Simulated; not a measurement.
# NiH: a two-dimensional strain map, part 2 of 2

Aim: for NiH, strain the cell in the xy plane and along z independently.

DFT PBEsol, scalar-relativistic, plane waves, PAW. The steps go on from the part before.

## Step 17: p = 0.000, q = -0.025

input.yaml reads:

```yaml
crystal:
  lattice:
    - [0.0, 1.8386712457, 1.7927044646]
    - [1.8386712457, 0.0, 1.7927044646]
    - [1.8386712457, 1.8386712457, 0.0]
  atoms:
    - { symbol: Ni, position: [0.0, 0.0, 0.0] }
    - { symbol: H, position: [0.5, 0.5, 0.5] }
basis:
  ecutwfc: 420
kpoints:
  mp_grid: { grid: [22, 22, 22] }
hamiltonian:
  xc: pbesol
scf:
  occupations: { method: gaussian, width: 0.15 }
output:
  forces: true
  stress: true
  eigenvalues: true
```

Log, shortened:

```text
[...]
SCF converged after 6 iterations
Free energy (F): -5820.853707 eV
[...]
E sigma→0 (E₀):  -5820.849544 eV
Entropy (-TS):   -0.008326 eV (-4.163 meV/atom)
Fermi energy:    17.852099 eV
[...]
--- Forces (eV/Å), atoms counted from 1 ---
  atom   1  Ni    -0.00000000     0.00000000     0.00000000
  atom   2  H      0.00000000     0.00000000     0.00000000
[...]
--- Stress (GPa, compression-positive) ---
        3.435299       0.000000       0.000000
        0.000000       3.435299       0.000000
        0.000000      -0.000000       7.271670
  P = ⅓ Tr σ = 4.7141 GPa (47.141 kbar)
--- Band table (eV; the first three rows and the last of 834) ---
  k-point 0: bands = ["-85.0027", "-45.4952", "-45.4805", "-45.4805", "5.0079", "15.6144", "15.6144", "15.7748", "16.5051", "16.6237", "33.1755", "39.1087", "39.3419", "39.3419"]
[...]
```

Wall time 3.4 s (1 thread of an x86-64 CPU, shared host); peak memory 0.48 GiB.

## Step 18: p = 0.000, q = 0.025

Changes to input.yaml since step 17:

```diff
@@ -2,4 +2,4 @@
   lattice:
-    - [0.0, 1.8386712457, 1.7927044646]
-    - [1.8386712457, 0.0, 1.7927044646]
+    - [0.0, 1.8386712457, 1.8846380268]
+    - [1.8386712457, 0.0, 1.8846380268]
     - [1.8386712457, 1.8386712457, 0.0]
```

Log, shortened:

```text
Warning: RAYON_NUM_THREADS=1 ignored (pool sized by the plan → 1); use --threads N
[...]
[... 4 set-up lines as earlier in the session ...]
[...]
Crystal: 2 atoms, lattice volume = 12.743 Å³
Basis set: ecut = 420 eV, 259 PW (Γ), exchange–correlation on 36×36×36 points (8 copies of the dense FFT grid, shifted against one another)
Bands: 14, of which v1, the nominal top of the filled ones, is band 10 counted from 1 (9 counted from 0)
[... 2 set-up lines as earlier in the session ...]
k-points: 834 of 10648
[...]
SCF iter   1: F=—  HF=-5820.854145 eV  |F-HF|=—  |Δ(HF+E_count)|=         —  Δρ=1.72e-2  dr2=1.69e-2  ethr=1.77e-3  ⟨swp⟩=4.8  Hψ=55644  notcnv=0
[...]
SCF iter   6: F=-5820.849829 eV  HF=-5820.849829 eV  |F-HF|=4.27e-11  |Δ(HF+E_count)|=  3.14e-10  Δρ=1.38e-6  dr2=9.50e-11  ethr=2.72e-11  ⟨swp⟩=3.0  Hψ=42638  notcnv=0
[...]
SCF converged after 6 iterations
Free energy (F): -5820.849829 eV
[...]
E sigma→0 (E₀):  -5820.845334 eV
Entropy (-TS):   -0.008991 eV (-4.495 meV/atom)
Fermi energy:    16.743820 eV
[...]
--- Forces (eV/Å), atoms counted from 1 ---
  atom   1  Ni    -0.00000000     0.00000000     0.00000000
  atom   2  H      0.00000000    -0.00000000     0.00000000
[...]
--- Stress (GPa, compression-positive) ---
       -5.282701       0.000000       0.000000
        0.000000      -5.282701       0.000000
        0.000000       0.000000      -8.177006
  P = ⅓ Tr σ = -6.2475 GPa (-62.475 kbar)
--- Band table (eV; the first three rows and the last of 834) ---
  k-point 0: bands = ["-86.0056", "-46.5048", "-46.5048", "-46.4929", "4.3852", "14.6158", "14.7665", "14.7665", "15.4825", "15.6027", "31.4841", "37.6424", "37.6672", "37.7350"]
[...]
```

Run time: 3.5 s. Hardware: 1 thread of an x86-64 CPU, shared host; peak memory 0.49 GiB.

## Step 19: At p = 0.025, q = -0.050

Changes to input.yaml since step 18:

```diff
@@ -2,5 +2,5 @@
   lattice:
-    - [0.0, 1.8386712457, 1.8846380268]
-    - [1.8386712457, 0.0, 1.8846380268]
-    - [1.8386712457, 1.8386712457, 0.0]
+    - [0.0, 1.8846380268, 1.7467376834]
+    - [1.8846380268, 0.0, 1.7467376834]
+    - [1.8846380268, 1.8846380268, 0.0]
   atoms:
```

Log, shortened:

```text
Warning: RAYON_NUM_THREADS=1 ignored (pool sized by the plan → 1); use --threads N
[...]
[... 4 set-up lines as earlier in the session ...]
[...]
Crystal: 2 atoms, lattice volume = 12.408 Å³
Basis set: ecut = 420 eV, 257 PW (Γ), exchange–correlation on 36×36×36 points (8 copies of the dense FFT grid, shifted against one another)
Bands: 14, of which v1, the nominal top of the filled ones, is band 10 counted from 1 (9 counted from 0)
[... 2 set-up lines as earlier in the session ...]
k-points: 834 of 10648
[...]
SCF iter   1: F=—  HF=-5820.844031 eV  |F-HF|=—  |Δ(HF+E_count)|=         —  Δρ=1.84e-2  dr2=1.78e-2  ethr=1.77e-3  ⟨swp⟩=4.9  Hψ=56752  notcnv=0
[...]
SCF iter   6: F=-5820.839262 eV  HF=-5820.839262 eV  |F-HF|=2.18e-11  |Δ(HF+E_count)|=   1.78e-9  Δρ=1.16e-6  dr2=5.60e-11  ethr=2.11e-11  ⟨swp⟩=3.0  Hψ=40637  notcnv=0
[...]
SCF converged after 6 iterations
Free energy (F): -5820.839262 eV
[...]
E sigma→0 (E₀):  -5820.834920 eV
Entropy (-TS):   -0.008684 eV (-4.342 meV/atom)
Fermi energy:    17.316662 eV
[...]
--- Forces (eV/Å), atoms counted from 1 ---
  atom   1  Ni     0.00000000     0.00000000     0.00000000
  atom   2  H      0.00000000     0.00000000    -0.00000000
[...]
--- Stress (GPa, compression-positive) ---
       -3.234342       0.000000       0.000000
        0.000000      -3.234342       0.000000
        0.000000       0.000000       7.158552
  P = ⅓ Tr σ = 0.2300 GPa (2.300 kbar)
--- Band table (eV; the first three rows and the last of 834) ---
  k-point 0: bands = ["-85.4902", "-46.0123", "-45.9621", "-45.9621", "4.7056", "15.0678", "15.0678", "15.5182", "15.8866", "16.1798", "32.3950", "38.4989", "38.4989", "38.5224"]
[...]
```

Run time: 3.4 s. Hardware: 1 thread of an x86-64 CPU, shared host; peak memory 0.48 GiB.

## Step 20: At p = 0.025, q = 0.000

Changes to input.yaml since step 19:

```diff
@@ -2,4 +2,4 @@
   lattice:
-    - [0.0, 1.8846380268, 1.7467376834]
-    - [1.8846380268, 0.0, 1.7467376834]
+    - [0.0, 1.8846380268, 1.8386712457]
+    - [1.8846380268, 0.0, 1.8386712457]
     - [1.8846380268, 1.8846380268, 0.0]
```

Log, shortened:

```text
[...]
SCF converged after 6 iterations
Free energy (F): -5820.832794 eV
[...]
E sigma→0 (E₀):  -5820.828151 eV
Entropy (-TS):   -0.009285 eV (-4.643 meV/atom)
Fermi energy:    16.217096 eV
[...]
--- Forces (eV/Å), atoms counted from 1 ---
  atom   1  Ni     0.00000000     0.00000000     0.00000000
  atom   2  H      0.00000000     0.00000000    -0.00000000
[...]
--- Stress (GPa, compression-positive) ---
      -11.613786       0.000000       0.000000
        0.000000     -11.613786       0.000000
        0.000000       0.000000      -9.145748
  P = ⅓ Tr σ = -10.7911 GPa (-107.911 kbar)
--- Band table (eV; the first three rows and the last of 834) ---
  k-point 0: bands = ["-86.4833", "-46.9929", "-46.9793", "-46.9793", "4.0918", "14.2153", "14.2153", "14.3569", "15.0043", "15.1069", "30.6741", "36.8707", "36.8707", "36.9429"]
[...]
```

Run time: 3.4 s. Hardware: 1 thread of an x86-64 CPU, shared host; peak memory 0.47 GiB.

## Step 21: At p = 0.025, q = 0.050

Changes to input.yaml since step 20:

```diff
@@ -2,4 +2,4 @@
   lattice:
-    - [0.0, 1.8846380268, 1.8386712457]
-    - [1.8846380268, 0.0, 1.8386712457]
+    - [0.0, 1.8846380268, 1.930604808]
+    - [1.8846380268, 0.0, 1.930604808]
     - [1.8846380268, 1.8846380268, 0.0]
```

Log, shortened:

```text
[...]
SCF converged after 6 iterations
Free energy (F): -5820.772789 eV
[...]
E sigma→0 (E₀):  -5820.767788 eV
Entropy (-TS):   -0.010001 eV (-5.001 meV/atom)
Fermi energy:    15.213004 eV
[...]
--- Forces (eV/Å), atoms counted from 1 ---
  atom   1  Ni    -0.00000000     0.00000000     0.00000000
  atom   2  H      0.00000000     0.00000000    -0.00000000
[...]
--- Stress (GPa, compression-positive) ---
      -17.724537       0.000000       0.000000
        0.000000     -17.724537       0.000000
        0.000000       0.000000     -19.463936
  P = ⅓ Tr σ = -18.3043 GPa (-183.043 kbar)
--- Band table (eV; the first three rows and the last of 834) ---
  k-point 0: bands = ["-87.3951", "-47.9088", "-47.9088", "-47.8975", "3.5376", "13.3062", "13.4395", "13.4395", "14.0749", "14.1788", "29.1153", "35.3019", "35.3461", "35.3461"]
[...]
```

Wall time 3.4 s (1 thread of an x86-64 CPU, shared host); peak memory 0.49 GiB.

## Step 22: p = 0.050, q = -0.025

Changes to input.yaml since step 21:

```diff
@@ -2,5 +2,5 @@
   lattice:
-    - [0.0, 1.8846380268, 1.930604808]
-    - [1.8846380268, 0.0, 1.930604808]
-    - [1.8846380268, 1.8846380268, 0.0]
+    - [0.0, 1.930604808, 1.7927044646]
+    - [1.930604808, 0.0, 1.7927044646]
+    - [1.930604808, 1.930604808, 0.0]
   atoms:
```

Log, shortened:

```text
[...]
SCF converged after 6 iterations
Free energy (F): -5820.796761 eV
[...]
E sigma→0 (E₀):  -5820.791936 eV
Entropy (-TS):   -0.009649 eV (-4.824 meV/atom)
Fermi energy:    15.729887 eV
[...]
--- Forces (eV/Å), atoms counted from 1 ---
  atom   1  Ni     0.00000000     0.00000000    -0.00000000
  atom   2  H      0.00000000     0.00000000    -0.00000000
[...]
--- Stress (GPa, compression-positive) ---
      -16.017172       0.000000       0.000000
        0.000000     -16.017172       0.000000
        0.000000       0.000000      -9.298551
  P = ⅓ Tr σ = -13.7776 GPa (-137.776 kbar)
--- Band table (eV; the first three rows and the last of 834) ---
  k-point 0: bands = ["-86.9279", "-47.4632", "-47.4178", "-47.4178", "3.8214", "13.7176", "13.7176", "14.1156", "14.4463", "14.7004", "29.9535", "36.1185", "36.1185", "36.3162"]
[...]
```

It took 3.4 s on 1 thread of an x86-64 CPU, shared host; peak memory 0.49 GiB.

## Step 23: p = 0.050, q = 0.025

Changes to input.yaml since step 22:

```diff
@@ -2,4 +2,4 @@
   lattice:
-    - [0.0, 1.930604808, 1.7927044646]
-    - [1.930604808, 0.0, 1.7927044646]
+    - [0.0, 1.930604808, 1.8846380268]
+    - [1.930604808, 0.0, 1.8846380268]
     - [1.930604808, 1.930604808, 0.0]
```

Log, shortened:

```text
[...]
SCF converged after 6 iterations
Free energy (F): -5820.731283 eV
[...]
E sigma→0 (E₀):  -5820.726116 eV
Entropy (-TS):   -0.010333 eV (-5.167 meV/atom)
Fermi energy:    14.734339 eV
[...]
--- Forces (eV/Å), atoms counted from 1 ---
  atom   1  Ni    -0.00000000     0.00000000     0.00000000
  atom   2  H      0.00000000     0.00000000     0.00000000
[...]
--- Stress (GPa, compression-positive) ---
      -21.859897       0.000000       0.000000
        0.000000     -21.859897       0.000000
        0.000000       0.000000     -20.415701
  P = ⅓ Tr σ = -21.3785 GPa (-213.785 kbar)
--- Band table (eV; the first three rows and the last of 834) ---
  k-point 0: bands = ["-87.8302", "-48.3527", "-48.3401", "-48.3401", "3.2761", "12.9388", "12.9388", "13.0642", "13.6389", "13.7277", "28.3671", "34.5684", "34.5684", "34.5961"]
[...]
```

Wall time 3.6 s (1 thread of an x86-64 CPU, shared host); peak memory 0.5 GiB.

## Step 24: The scan collected

Energy above the undisturbed cell in meV/atom; points alike by symmetry are filled in, and a dash was not computed:

```csv
p \ q,-0.050,-0.025,0.000,0.025,0.050
-0.050,107.1,73.1,50.6,37.5,32.3
-0.025,44.9,–,10.3,–,9.6
0.000,14.7,2.8,0.0,4.7,15.4
0.025,10.0,–,13.2,–,43.2
0.050,25.3,31.2,44.7,64.0,87.9
```

Pressure in GPa:

```
 p \ q  -0.050  -0.025  0.000  0.025  0.050
-0.050    46.3    36.2   27.6   20.4   14.3
-0.025    26.9       –   11.3      –    0.2
 0.000    11.9     4.7   -1.3   -6.2  -10.4
 0.025     0.2       –  -10.8      –  -18.3
 0.050    -8.7   -13.8  -18.0  -21.4  -24.1
```

## Step 25: What came out

The summary covers parts 1 to 2.

| quantity | value |
| --- | --- |
| highest point | 107.1 meV/atom at (p, q) = (-0.050, -0.050) |
| lowest point away from the origin | 2.8 meV/atom at (0.000, -0.025) |

The undisturbed cell is the lowest computed point. At |p| = |q| = 0.050, points where p and q have the same sign cost 97.5 meV/atom on average, those of opposite sign 28.8: stretching in the plane is cheaper with a contraction along z. The final runs have no spin polarisation, so no magnetic state was tried and one may lie lower.
